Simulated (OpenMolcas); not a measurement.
# Ir⁵⁺ among point charges: CASSCF and CASPT2 levels and susceptibility, part 2 of 2

Aim: the splitting of the states of Ir⁵⁺ in the field of 6 point charges, its lowest levels with spin-orbit coupling and its magnetic susceptibility.

OpenMolcas 26.06; ANO-RCC-VDZP, DKH2, active space 4 electrons in 5 orbitals (5d), orbitals: per spin and parity. Surroundings: 6 point charges of -1.5 e arranged as an octahedron (Oh), 1.97 Å from the ion.

### Step 7. CASPT2: IPEA 0.25, imaginary shift 0.1 (closed shells correlated: 5s 5p)

File a.inp:

```
>>> COPY JOB001 $Project.JobIph
&CASPT2
Multistate=5 1 2 3 4 5
NoMult
Frozen=14 16
IPEA=0.25
Imaginary=0.1
MaxIter=60
WThr=0.0 0.3 0.05
PrWF=0.5
NoMix
>>> COPY JOB002 $Project.JobIph
&CASPT2
Multistate=45 1 2 3 4 5 6 7 8 9 10 11 12 13 14 15 16 17 18 19 20 21 22
23 24 25 26 27 28 29 30 31 32 33 34 35 36 37 38 39 40 41 42 43 44 45
NoMult
Frozen=14 16
IPEA=0.25
Imaginary=0.1
MaxIter=60
WThr=0.0 0.3 0.05
PrWF=0.5
NoMix
>>> COPY JOB003 $Project.JobIph
&CASPT2
Multistate=50 1 2 3 4 5 6 7 8 9 10 11 12 13 14 15 16 17 18 19 20 21 22
23 24 25 26 27 28 29 30 31 32 33 34 35 36 37 38 39 40 41 42 43 44 45 46
47 48 49 50
NoMult
Frozen=14 16
IPEA=0.25
Imaginary=0.1
MaxIter=60
WThr=0.0 0.3 0.05
PrWF=0.5
NoMix
```

The program printed:

```text
Orbital specifications:
      -----------------------

      Symmetry species                           1   2
                                                ag  au
      Frozen orbitals                           14  16
      Inactive orbitals                          1   3
      Active orbitals                            5   0
      Secondary orbitals                         7  13
      Deleted orbitals                           0   0
      Number of basis functions                 27  32
Type of calculation                        SS-CASPT2
      Fock operator                              state-specific
      IPEA shift                                 0.25
      Real shift                                 0.00
      Imaginary shift                            0.10
      The input orbitals will be transformed to quasi-canonical
Reference energy:      -17817.2751043493
      E2 (Non-variational):      -0.1542118589
      Shift correction:          -0.0000621714
      E2 (Variational):          -0.1542740303
      Total energy:          -17817.4293783796
      Residual norm:              0.0000009269
      Reference weight:           0.97083
      Contributions to the CASPT2 correlation energy
      Active & Virtual Only:         -0.0213842727
      One Inactive Excited:          -0.0778145709
      Two Inactive Excited:          -0.0550130153
Reference energy:      -17817.2751043493
      E2 (Non-variational):      -0.1541841821
      Shift correction:          -0.0000621345
      E2 (Variational):          -0.1542463166
      Total energy:          -17817.4293506659
      Residual norm:              0.0000008685
      Reference weight:           0.97084
      Contributions to the CASPT2 correlation energy
      Active & Virtual Only:         -0.0213841516
      One Inactive Excited:          -0.0777867113
      Two Inactive Excited:          -0.0550133191
::    CASPT2 Root  1     Total energy: -17817.42937838
::    CASPT2 Root  2     Total energy: -17817.42935067
::    CASPT2 Root  3     Total energy: -17817.39902499
::    CASPT2 Root  4     Total energy: -17817.39902499
::    CASPT2 Root  5     Total energy: -17817.39902696
Orbital specifications:
      -----------------------

      Symmetry species                           1   2
                                                ag  au
      Frozen orbitals                           14  16
      Inactive orbitals                          1   3
      Active orbitals                            5   0
      Secondary orbitals                         7  13
      Deleted orbitals                           0   0
      Number of basis functions                 27  32
Type of calculation                        SS-CASPT2
      Fock operator                              state-specific
      IPEA shift                                 0.25
      Real shift                                 0.00
      Imaginary shift                            0.10
      The input orbitals will be transformed to quasi-canonical
Reference energy:      -17817.2048208131
      E2 (Non-variational):      -0.1576607071
      Shift correction:          -0.0000679820
      E2 (Variational):          -0.1577286891
      Total energy:          -17817.3625495022
      Residual norm:              0.0000002845
      Reference weight:           0.96996
      Contributions to the CASPT2 correlation energy
      Active & Virtual Only:         -0.0236200756
      One Inactive Excited:          -0.0787255835
      Two Inactive Excited:          -0.0553150480
Reference energy:      -17817.2048208131
      E2 (Non-variational):      -0.1577000116
      Shift correction:          -0.0000680658
      E2 (Variational):          -0.1577680774
      Total energy:          -17817.3625888905
      Residual norm:              0.0000002854
      Reference weight:           0.96995
      Contributions to the CASPT2 correlation energy
      Active & Virtual Only:         -0.0236243060
      One Inactive Excited:          -0.0787587944
      Two Inactive Excited:          -0.0553169112
::    CASPT2 Root  1     Total energy: -17817.36254950
::    CASPT2 Root  2     Total energy: -17817.36258889
::    CASPT2 Root  3     Total energy: -17817.36255661
::    CASPT2 Root  4     Total energy: -17817.34141960
::    CASPT2 Root  5     Total energy: -17817.34156591
::    CASPT2 Root  6     Total energy: -17817.34073746
::    CASPT2 Root  7     Total energy: -17817.34046115
::    CASPT2 Root  8     Total energy: -17817.34077682
::    CASPT2 Root  9     Total energy: -17817.33706974
::    CASPT2 Root 10     Total energy: -17817.33714289
::    CASPT2 Root 11     Total energy: -17817.33746960
::    CASPT2 Root 12     Total energy: -17817.33274462
::    CASPT2 Root 13     Total energy: -17817.32805752
::    CASPT2 Root 14     Total energy: -17817.31232811
::    CASPT2 Root 15     Total energy: -17817.31246705
::    CASPT2 Root 16     Total energy: -17817.31245966
::    CASPT2 Root 17     Total energy: -17817.31618745
::    CASPT2 Root 18     Total energy: -17817.31633972
::    CASPT2 Root 19     Total energy: -17817.30890803
::    CASPT2 Root 20     Total energy: -17817.30889345
::    CASPT2 Root 21     Total energy: -17817.30886248
::    CASPT2 Root 22     Total energy: -17817.30641421
::    CASPT2 Root 23     Total energy: -17817.30639439
::    CASPT2 Root 24     Total energy: -17817.30559598
::    CASPT2 Root 25     Total energy: -17817.28893151
::    CASPT2 Root 26     Total energy: -17817.28891472
::    CASPT2 Root 27     Total energy: -17817.28889603
::    CASPT2 Root 28     Total energy: -17817.28345963
::    CASPT2 Root 29     Total energy: -17817.28408494
::    CASPT2 Root 30     Total energy: -17817.28395111
Orbital specifications:
      -----------------------

      Symmetry species                           1   2
                                                ag  au
      Frozen orbitals                           14  16
      Inactive orbitals                          1   3
      Active orbitals                            5   0
      Secondary orbitals                         7  13
      Deleted orbitals                           0   0
      Number of basis functions                 27  32
Type of calculation                        SS-CASPT2
      Fock operator                              state-specific
      IPEA shift                                 0.25
      Real shift                                 0.00
      Imaginary shift                            0.10
      The input orbitals will be transformed to quasi-canonical
Reference energy:      -17817.1593078273
      E2 (Non-variational):      -0.1611113850
      Shift correction:          -0.0000685818
      E2 (Variational):          -0.1611799667
      Total energy:          -17817.3204877940
      Residual norm:              0.0000002157
      Reference weight:           0.96919
      Contributions to the CASPT2 correlation energy
      Active & Virtual Only:         -0.0240832251
      One Inactive Excited:          -0.0816708383
      Two Inactive Excited:          -0.0553573216
Reference energy:      -17817.1593078273
      E2 (Non-variational):      -0.1609569904
      Shift correction:          -0.0000684995
      E2 (Variational):          -0.1610254899
      Total energy:          -17817.3203333172
      Residual norm:              0.0000002140
      Reference weight:           0.96923
      Contributions to the CASPT2 correlation energy
      Active & Virtual Only:         -0.0240753929
      One Inactive Excited:          -0.0816241125
      Two Inactive Excited:          -0.0552574850
::    CASPT2 Root  1     Total energy: -17817.32048779
::    CASPT2 Root  2     Total energy: -17817.32033332
::    CASPT2 Root  3     Total energy: -17817.32052955
::    CASPT2 Root  4     Total energy: -17817.31645236
::    CASPT2 Root  5     Total energy: -17817.31670301
::    CASPT2 Root  6     Total energy: -17817.30459644
::    CASPT2 Root  7     Total energy: -17817.29820202
::    CASPT2 Root  8     Total energy: -17817.29903161
::    CASPT2 Root  9     Total energy: -17817.29877466
::    CASPT2 Root 10     Total energy: -17817.29901746
::    CASPT2 Root 11     Total energy: -17817.29359534
::    CASPT2 Root 12     Total energy: -17817.29352715
::    CASPT2 Root 13     Total energy: -17817.29383026
::    CASPT2 Root 14     Total energy: -17817.28259667
::    CASPT2 Root 15     Total energy: -17817.28201439
::    CASPT2 Root 16     Total energy: -17817.26915534
::    CASPT2 Root 17     Total energy: -17817.26932228
::    CASPT2 Root 18     Total energy: -17817.26925803
::    CASPT2 Root 19     Total energy: -17817.26570466
::    CASPT2 Root 20     Total energy: -17817.26591723
::    CASPT2 Root 21     Total energy: -17817.26394991
::    CASPT2 Root 22     Total energy: -17817.24654172
::    CASPT2 Root 23     Total energy: -17817.24662547
::    CASPT2 Root 24     Total energy: -17817.24662654
::    CASPT2 Root 25     Total energy: -17817.24435145
::    CASPT2 Root 26     Total energy: -17817.24433639
::    CASPT2 Root 27     Total energy: -17817.24464341
::    CASPT2 Root 28     Total energy: -17817.22847820
::    CASPT2 Root 29     Total energy: -17817.23271574
::    CASPT2 Root 30     Total energy: -17817.23268682
```

Time for this run: 12 s (1 thread, shared host).

SS-CASPT2: lowest energy less the reference's lowest, -0.1543 hartree; reference weights 0.960 to 0.971.

Spin-free states, with their symmetry labels:

```
state  degeneracy  E (cm-1)  free-ion L (%)
   5E           2         0         D (100)
  5T2           3      6659         D (100)
  3T1           3     14661          H (56)
   3E           2     19286          H (94)
  3T1           3     19469          H (43)
  3T2           3     20222          H (49)
  3A2           1     21206         F (100)
  3A1           1     22234         G (100)
  1T2           3     23904          I (49)
   1E           2     24754          I (82)
   3E           2     24823          G (78)
  3T1           3     25667          H (71)
  3T2           3     26442          H (45)
  3T1           3     27046          G (51)
  1A1           1     27383          G (42)
  1T2           3     28625          I (58)
  1A2           1     28787          I (98)
  1T1           3     29786          I (53)
  3T2           3     30825          G (75)
   3E           2     31135          D (81)
  3T1           3     31941          F (40)
   1E           2     32276          G (64)
  3T2           3     32439          D (91)
  1T2           3     35142          I (87)
```

With spin-orbit coupling:

```csv
E (cm-1),Degeneracy,Label,2S+1
0,1,A1,5
5880,3,T1,5
9690,2,E,5
10710,3,T2,5
12310,1,A2,5
15860,3,T2,5
16620,3,T1,5
17530,1,A1,5
17790,2,E,5
18310,3,T2,5
18500,3,T1,5
21140,1,A1,3
24270,3,T2,3
24570,2,E,3
25620,3,T1,3
27400,3,T1,3
29800,3,T2,3
30510,1,A1,3
30520,3,T2,3
31010,3,T1,3
31240,2,E,3
32570,3,T1,3
32970,2,E,3
33900,3,T2,3
```

Powder χT (cm³ K/mol): 0.00 at 2 K, 0.00 at 5 K, 0.00 at 10 K, 0.00 at 20 K, 0.01 at 50 K, 0.02 at 100 K, 0.02 at 150 K, 0.03 at 200 K, 0.04 at 250 K, 0.05 at 300 K.

A ligand-field fit to the states below 45000 cm-1 gives 10Dq = 6816 cm-1, B = 773 cm-1 and C = 3752 cm-1 (C/B = 4.85), with a deviation of 412 cm-1.

### Step 8. The methods side by side

A. CASSCF
B. SS-CASPT2, IPEA 0.25, imaginary shift 0.1 (closed shells correlated: 5s 5p)

| method | ground state | first state of that spin (cm-1) | first gap with spin-orbit (cm-1) | χT at 300 K |
| --- | --- | --- | --- | --- |
| A | 5E | 5T2 6512 | 5514.1 | 0.05 |
| B | 5E | 5T2 6659 | 5876.9 | 0.05 |

### Step 9. Summary of results

What follows sums up all 2 parts.

| quantity | value |
| --- | --- |
| method | SS-CASPT2, IPEA 0.25, imaginary shift 0.1 (closed shells correlated: 5s 5p) |
| spin-free ground state | 5E, 2-fold in its orbital part |
| first state of the same spin within the active space | 5T2 at 6660 cm⁻¹ |
| lowest level | 1-fold A1 |
| next level | 5876.9 cm⁻¹ |
| χT at 300 K | 0.05 cm³ K/mol |
| effective moment at 300 K | 0.63 μB |

Cost by method:

| method | time of its own steps | time with the reference |
| --- | --- | --- |
| A. CASSCF | 38 s | 38 s |
| B. SS-CASPT2, IPEA 0.25, imaginary shift 0.1, +5s 5p | 12 s | 50 s |

Times are of one thread on a shared host.

The spin-free ground state (5E) comes to 100 % from free-ion D terms and keeps the highest spin of the shell. χT at 300 K is 0.05, against 3.01 cm³ K/mol for the spin alone, so spin-orbit coupling lowers it. An active space of the d shell alone favours high spin; real ions in strong fields can be low spin. A ligand-field fit to the states below 45000 cm-1 gives 10Dq = 6816 cm-1, B = 773 cm-1 and C = 3752 cm-1 (C/B = 4.85), with a deviation of 412 cm-1. CASPT2 does not keep the components of a term degenerate, and the means are used. An orbital doublet at a regular site is open to a Jahn-Teller distortion, which this geometry leaves out. The field of point charges can differ much from that of real complexes. With metal d orbitals alone active, the gaps between spin states are rough; where two lie within a few thousand cm-1, their order is open. Point charges carry no covalency, so the field is a model and not that of real ligands.

Cost: of two timed runs behind this, the shorter took 12 s of wall time and the longer 38 s, on one thread (processor not recorded). Launch command: `OMP_NUM_THREADS=1 MOLCAS_MEM=1689 MOLCAS_PROJECT=a pymolcas a.inp > a.log`.
